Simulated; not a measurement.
**C₂H₉PSi: one molecule under many settings**

Aim: run C₂H₉PSi under a spread of inputs, and see what each costs and gives.

Computed with an electronic-structure code, Gaussian basis. Level: the settings change from run to run.

### Step 1. The geometry

The geometry comes from an earlier relaxation with PBE0-D4 in a triple-zeta def2 set; it is a stationary point, not always the lowest conformer.

SMILES `C[SiH](C)P`, 13 atoms, charge 0, spin multiplicity 1.

Atoms are counted from 1 here; the program's logs count them from 0.

Bond lengths: C1–Si2 1.872 Å, C1–H5 1.092 Å, C1–H6 1.093 Å, C1–H7 1.093 Å, Si2–C3 1.872 Å, Si2–P4 2.261 Å, Si2–H8 1.492 Å, C3–H9 1.094 Å, C3–H10 1.093 Å, C3–H11 1.092 Å, P4–H12 1.421 Å, P4–H13 1.422 Å. Angles: Si2–C1–H5 111.1°, Si2–C1–H6 110.9°, Si2–C1–H7 110.6°, H5–C1–H6 108.0°, H5–C1–H7 108.1°, H6–C1–H7 107.9°, C1–Si2–C3 111.0°, C1–Si2–P4 108.1°, C1–Si2–H8 109.4°, C3–Si2–P4 113.4°, C3–Si2–H8 109.2°, P4–Si2–H8 105.6°, Si2–C3–H9 110.7°, Si2–C3–H10 110.7°, Si2–C3–H11 111.0°, H9–C3–H10 108.1°, H9–C3–H11 108.1°, H10–C3–H11 108.0° and more.

Coordinates:

```
C    -1.04874    1.32456   -0.63972
Si   -0.22287   -0.33764   -0.39232
C     1.61858   -0.13789   -0.11926
P    -1.27217   -1.39566    1.30847
H    -2.11832    1.20765   -0.82671
H    -0.92651    1.95620    0.24403
H    -0.60964    1.84968   -1.49201
H    -0.45113   -1.18927   -1.59598
H     2.08499    0.35687   -0.97599
H     1.81477    0.46573    0.77042
H     2.10158   -1.10774    0.01736
H    -0.29782   -2.42585    1.40412
H    -0.65242   -0.60126    2.31251
```

### Step 2. B3LYP5/def2-mTZVP

This run has density fitting with cc-pVTZ-jkfit, a point charge of 2.00 e beside it.

Input file in.yaml:

```yaml
crystal:
  periodic: [false, false, false]
  atoms:
    - {symbol: C, position_ang: [-1.048742, 1.324561, -0.639721]}
    - {symbol: Si, position_ang: [-0.222867, -0.337640, -0.392325]}
    - {symbol: C, position_ang: [1.618582, -0.137887, -0.119263]}
    - {symbol: P, position_ang: [-1.272167, -1.395657, 1.308466]}
    - {symbol: H, position_ang: [-2.118319, 1.207652, -0.826712]}
    - {symbol: H, position_ang: [-0.926513, 1.956205, 0.244030]}
    - {symbol: H, position_ang: [-0.609645, 1.849682, -1.492011]}
    - {symbol: H, position_ang: [-0.451128, -1.189268, -1.595984]}
    - {symbol: H, position_ang: [2.084992, 0.356873, -0.975990]}
    - {symbol: H, position_ang: [1.814769, 0.465728, 0.770419]}
    - {symbol: H, position_ang: [2.101577, -1.107743, 0.017363]}
    - {symbol: H, position_ang: [-0.297821, -2.425848, 1.404115]}
    - {symbol: H, position_ang: [-0.652420, -0.601260, 2.312513]}
basis:
  gaussian: {orbitals: def2-mTZVP, fitting: {mean_field: cc-pVTZ-jkfit}, point_charges: [{charge: 2.00, position_ang: [6.660, -0.514, -0.841]}]}
hamiltonian: {xc: {name: B3LYP5}}
output: {forces: true}
```

Run with:

```bash
$ dft run in.yaml --threads 4 --pin off --events-out ev --progress --plain --max-ram 10444MiB
```

Standard output, cut to the lines that bear on the results:

```text
Functional definition: B3LYP5
  name "B3LYP5"
  cite "Stephens, Devlin, Chabalowski & Frisch, J. Phys. Chem. 98, 11623 (1994) doi:10.1021/j100096a001"
  cite "Becke, Phys. Rev. A 38, 3098 (1988) doi:10.1103/PhysRevA.38.3098"
  cite "Lee, Yang & Parr, Phys. Rev. B 37, 785 (1988) doi:10.1103/PhysRevB.37.785"
  cite "Vosko, Wilk & Nusair, Can. J. Phys. 58, 1200 (1980) doi:10.1139/p80-159"
[...]
670 factors; integrals over basis functions are off by at most 1.6e-1 eV
[...]
mean field -19384.93539131 eV, -712.3832360496 hartree, gradient 2.0e-5 eV, S^2 0.000000; 0 other end points of the search recorded, 0 dependent functions left out
[...]
reference -19384.93569422 eV, -712.3832471812 hartree; 25, 25 occupied and 84, 84 virtual orbitals, 670 factors
Total energy: -19384.93569422 eV, -712.3832471812 hartree
Atom 0 at    -1.048742     1.324561    -0.639721 Å, force     0.223346     0.093680    -0.004605 eV/Å
Atom 1 at    -0.222867    -0.337640    -0.392325 Å, force    -1.015795    -0.224349    -0.197661 eV/Å
Atom 2 at     1.618582    -0.137887    -0.119263 Å, force     0.851524     0.095721     0.048275 eV/Å
Atom 3 at    -1.272167    -1.395657     1.308466 Å, force    -0.030412    -0.061124     0.075605 eV/Å
Atom 4 at    -2.118319     1.207652    -0.826712 Å, force     0.053479     0.020096    -0.002065 eV/Å
Atom 5 at    -0.926513     1.956205     0.244030 Å, force    -0.074901     0.055479    -0.043401 eV/Å
Atom 6 at    -0.609645     1.849682    -1.492011 Å, force    -0.102786     0.080609    -0.005708 eV/Å
Atom 7 at    -0.451128    -1.189268    -1.595984 Å, force     0.210358     0.040455     0.025673 eV/Å
Atom 8 at     2.084992     0.356873    -0.975990 Å, force     0.024494     0.126370    -0.136956 eV/Å
Atom 9 at     1.814769     0.465728     0.770419 Å, force    -0.019856     0.016899     0.018191 eV/Å
Atom 10 at     2.101577    -1.107743     0.017363 Å, force    -0.021501    -0.158700     0.052809 eV/Å
Atom 11 at    -0.297821    -2.425848     1.404115 Å, force     0.038520    -0.139253     0.042724 eV/Å
Atom 12 at    -0.652420    -0.601260     2.312513 Å, force    -0.006883     0.046958     0.107030 eV/Å
Dipole moment:    -0.247877     0.178835     0.057239 e Å
```

Run time: 0.55 s. Hardware: 4 threads of AMD EPYC 9R45, shared host.

Largest force 1.059 eV/Å, dipole 1.49 D.

### Step 3. RPA/6-31G

Options: multiplicity 3, restricted open-shell orbitals, coordinates scaled by 1.05, density fitting with def2-universal-jkfit, correlated electrons set to outside_noble_gas, high accuracy.

Input file in.yaml:

```yaml
crystal:
  periodic: [false, false, false]
  atoms:
    - {symbol: C, position_ang: [-1.101179, 1.390789, -0.671707]}
    - {symbol: Si, position_ang: [-0.234011, -0.354522, -0.411941]}
    - {symbol: C, position_ang: [1.699511, -0.144781, -0.125226]}
    - {symbol: P, position_ang: [-1.335775, -1.465440, 1.373889]}
    - {symbol: H, position_ang: [-2.224235, 1.268035, -0.868047]}
    - {symbol: H, position_ang: [-0.972838, 2.054015, 0.256231]}
    - {symbol: H, position_ang: [-0.640127, 1.942166, -1.566612]}
    - {symbol: H, position_ang: [-0.473685, -1.248731, -1.675783]}
    - {symbol: H, position_ang: [2.189242, 0.374717, -1.024790]}
    - {symbol: H, position_ang: [1.905507, 0.489015, 0.808940]}
    - {symbol: H, position_ang: [2.206656, -1.163130, 0.018231]}
    - {symbol: H, position_ang: [-0.312712, -2.547141, 1.474321]}
    - {symbol: H, position_ang: [-0.685041, -0.631322, 2.428138]}
basis:
  gaussian: {orbitals: 6-31G, fitting: {mean_field: def2-universal-jkfit}}
magnetization: {spin_polarized: false, initial_magnetization: 2}
hamiltonian: {xc: {name: HF}}
correlation: {method: rpa, electrons: outside_noble_gas}
accuracy: high
```

Launched as before.

Standard output, cut to the lines that bear on the results:

```text
Functional definition: HF
  name "HF"
  cite "Fock, Z. Phys. 61, 126 (1930) doi:10.1007/BF01340294"
  parent pbe
[...]
568 factors; integrals over basis functions are off by at most 9.6e-2 eV
[...]
mean field -19327.89261817 eV, -710.2869528015 hartree, gradient 2.2e-8 eV, S^2 2.000000; 8 other end points of the search recorded, 0 dependent functions left out
[...]
12 core orbitals not correlated: weight in the atoms' cores, before any rotation towards them, 1.000 or more for the frozen orbitals, at most 0.000 for the correlated occupied ones
reference -19327.89261817 eV, -710.2869528015 hartree; 14, 12 occupied and 36, 38 virtual orbitals, 568 factors
Total energy: -19337.98721592 eV, -710.6579224265 hartree
```

It took 1.5 s on 4 threads of AMD EPYC 9R45, shared host.

### Step 4. wB97M-V/STO-3G

Options: unrestricted orbitals, a point charge of -1.00 e beside it, the search for lower states set to off.

Input file in.yaml:

```yaml
crystal:
  periodic: [false, false, false]
  atoms:
    - {symbol: C, position_ang: [-1.048742, 1.324561, -0.639721]}
    - {symbol: Si, position_ang: [-0.222867, -0.337640, -0.392325]}
    - {symbol: C, position_ang: [1.618582, -0.137887, -0.119263]}
    - {symbol: P, position_ang: [-1.272167, -1.395657, 1.308466]}
    - {symbol: H, position_ang: [-2.118319, 1.207652, -0.826712]}
    - {symbol: H, position_ang: [-0.926513, 1.956205, 0.244030]}
    - {symbol: H, position_ang: [-0.609645, 1.849682, -1.492011]}
    - {symbol: H, position_ang: [-0.451128, -1.189268, -1.595984]}
    - {symbol: H, position_ang: [2.084992, 0.356873, -0.975990]}
    - {symbol: H, position_ang: [1.814769, 0.465728, 0.770419]}
    - {symbol: H, position_ang: [2.101577, -1.107743, 0.017363]}
    - {symbol: H, position_ang: [-0.297821, -2.425848, 1.404115]}
    - {symbol: H, position_ang: [-0.652420, -0.601260, 2.312513]}
basis:
  gaussian: {orbitals: STO-3G, point_charges: [{charge: -1.00, position_ang: [5.018, -0.740, 0.316]}]}
magnetization: {spin_polarized: true, initial_magnetization: 0}
hamiltonian: {xc: {name: wB97M-V}}
scf: {lower_state_search: off}
output: {forces: true}
```

Launched as before.

Standard output, cut to the lines that bear on the results:

```text
Functional definition: wB97M-V
  name "wB97M-V"
  cite "Mardirossian & Head-Gordon, J. Chem. Phys. 144, 214110 (2016) doi:10.1063/1.4952647"
  cite "Becke, J. Chem. Phys. 107, 8554 (1997) doi:10.1063/1.475007"
  cite "Vydrov & Van Voorhis, J. Chem. Phys. 133, 244103 (2010) doi:10.1063/1.3521275"
  # Of w^i u^j: cxij and so on, Table III.
[...]
  gx(w, u) = 1 - cx + cx01*u + cx10*w
  gss(w, u) = css00 + css04*u^4 + css10*w + css20*w^2 + css43*w^4*u^3
  gos(w, u) = cos00 + cos10*w + (cos20 + cos21*u)*w^2 + (cos60 + cos61*u)*w^6
[...]
      + integral(e_c_pw_mod_opposite_spin*gos(b97_w_opposite, b97_u_opposite)) + vv10(b, c)
[...]
462 factors; integrals over basis functions are off by at most 2.8e-5 eV
210 factors; integrals over basis functions are off by at most 2.3e-6 eV
[...]
Atom 5 at    -0.926513     1.956205     0.244030 Å, force    -0.010623     0.047171    -0.010711 eV/Å
Atom 6 at    -0.609645     1.849682    -1.492011 Å, force    -0.032969     0.077293    -0.000202 eV/Å
Atom 7 at    -0.451128    -1.189268    -1.595984 Å, force     0.113527     0.805077     0.864758 eV/Å
Atom 8 at     2.084992     0.356873    -0.975990 Å, force     0.101270    -0.048581     0.075249 eV/Å
Atom 9 at     1.814769     0.465728     0.770419 Å, force     0.145084    -0.020693    -0.019766 eV/Å
Atom 10 at     2.101577    -1.107743     0.017363 Å, force     0.228019     0.062685     0.007541 eV/Å
Atom 11 at    -0.297821    -2.425848     1.404115 Å, force    -0.309677     0.514751     0.009498 eV/Å
Atom 12 at    -0.652420    -0.601260     2.312513 Å, force    -0.159787    -0.414678    -0.418330 eV/Å
Dipole moment:     0.342228     0.051076    -0.015388 e Å
Checks for a lower state left out: stability, starts, cluster_reference, orbital_swaps, neighbouring_geometries, increment
```

Run time: 1.1 s. Hardware: 4 threads of AMD EPYC 9R45, shared host.

Largest force 1.376 eV/Å, dipole 1.66 D, ⟨S²⟩ 0.000.

### Step 5. PBE-QIDH/cc-pVDZ

Options: finite nuclei.

Changes to in.yaml since step 4:

```diff
@@ -17,6 +17,4 @@
 basis:
-  gaussian: {orbitals: STO-3G, point_charges: [{charge: -1.00, position_ang: [5.018, -0.740, 0.316]}]}
-magnetization: {spin_polarized: true, initial_magnetization: 0}
-hamiltonian: {xc: {name: wB97M-V}}
-scf: {lower_state_search: off}
+  gaussian: {orbitals: cc-pVDZ, nuclear_model: gaussian}
+hamiltonian: {xc: {name: PBE-QIDH}}
 output: {forces: true}
```

Launched as before.

Standard output, cut to the lines that bear on the results:

```text
Functional definition: PBE-QIDH
  name "PBE-QIDH"
  cite "Brémond, Sancho-García, Pérez-Jiménez & Adamo, J. Chem. Phys. 141, 031101 (2014) doi:10.1063/1.4890314"
  cite "Perdew, Burke & Ernzerhof, Phys. Rev. Lett. 77, 3865 (1996) doi:10.1103/PhysRevLett.77.3865"
[...]
1025 factors; integrals over basis functions are off by at most 1.2e-3 eV
[...]
mean field -19366.82485357 eV, -711.7176860634 hartree, gradient 4.7e-6 eV, S^2 0.000000; 0 other end points of the search recorded, 0 dependent functions left out
12 core orbitals not correlated: weight in the atoms' cores, before any rotation towards them, 1.000 or more for the frozen orbitals, at most 0.000 for the correlated occupied ones
reference -19366.82486563 eV, -711.7176865066 hartree; 13, 13 occupied and 84, 84 virtual orbitals, 1025 factors
second order -16.19129371 eV of doubles, -0.00000000 eV of singles
[...]
Atom 3 at    -1.272167    -1.395657     1.308466 Å, force    -0.094482    -0.039888     0.053082 eV/Å
Atom 4 at    -2.118319     1.207652    -0.826712 Å, force    -0.180037    -0.029615    -0.032350 eV/Å
Atom 5 at    -0.926513     1.956205     0.244030 Å, force     0.026184     0.098870     0.147735 eV/Å
Atom 6 at    -0.609645     1.849682    -1.492011 Å, force     0.075294     0.083258    -0.141741 eV/Å
Atom 7 at    -0.451128    -1.189268    -1.595984 Å, force    -0.006350    -0.035609    -0.058595 eV/Å
Atom 8 at     2.084992     0.356873    -0.975990 Å, force     0.066796     0.078454    -0.140815 eV/Å
Atom 9 at     1.814769     0.465728     0.770419 Å, force     0.028343     0.104457     0.147693 eV/Å
Atom 10 at     2.101577    -1.107743     0.017363 Å, force     0.084039    -0.170201     0.019041 eV/Å
Atom 11 at    -0.297821    -2.425848     1.404115 Å, force     0.037722    -0.083241    -0.002664 eV/Å
Atom 12 at    -0.652420    -0.601260     2.312513 Å, force     0.011226     0.060147     0.065485 eV/Å
Dipole moment:     0.270871     0.205335    -0.045840 e Å
```

It took 1.9 s on 4 threads of AMD EPYC 9R45, shared host.

Largest force 0.191 eV/Å, dipole 1.65 D.

(Part 1 of 2 ends here.)
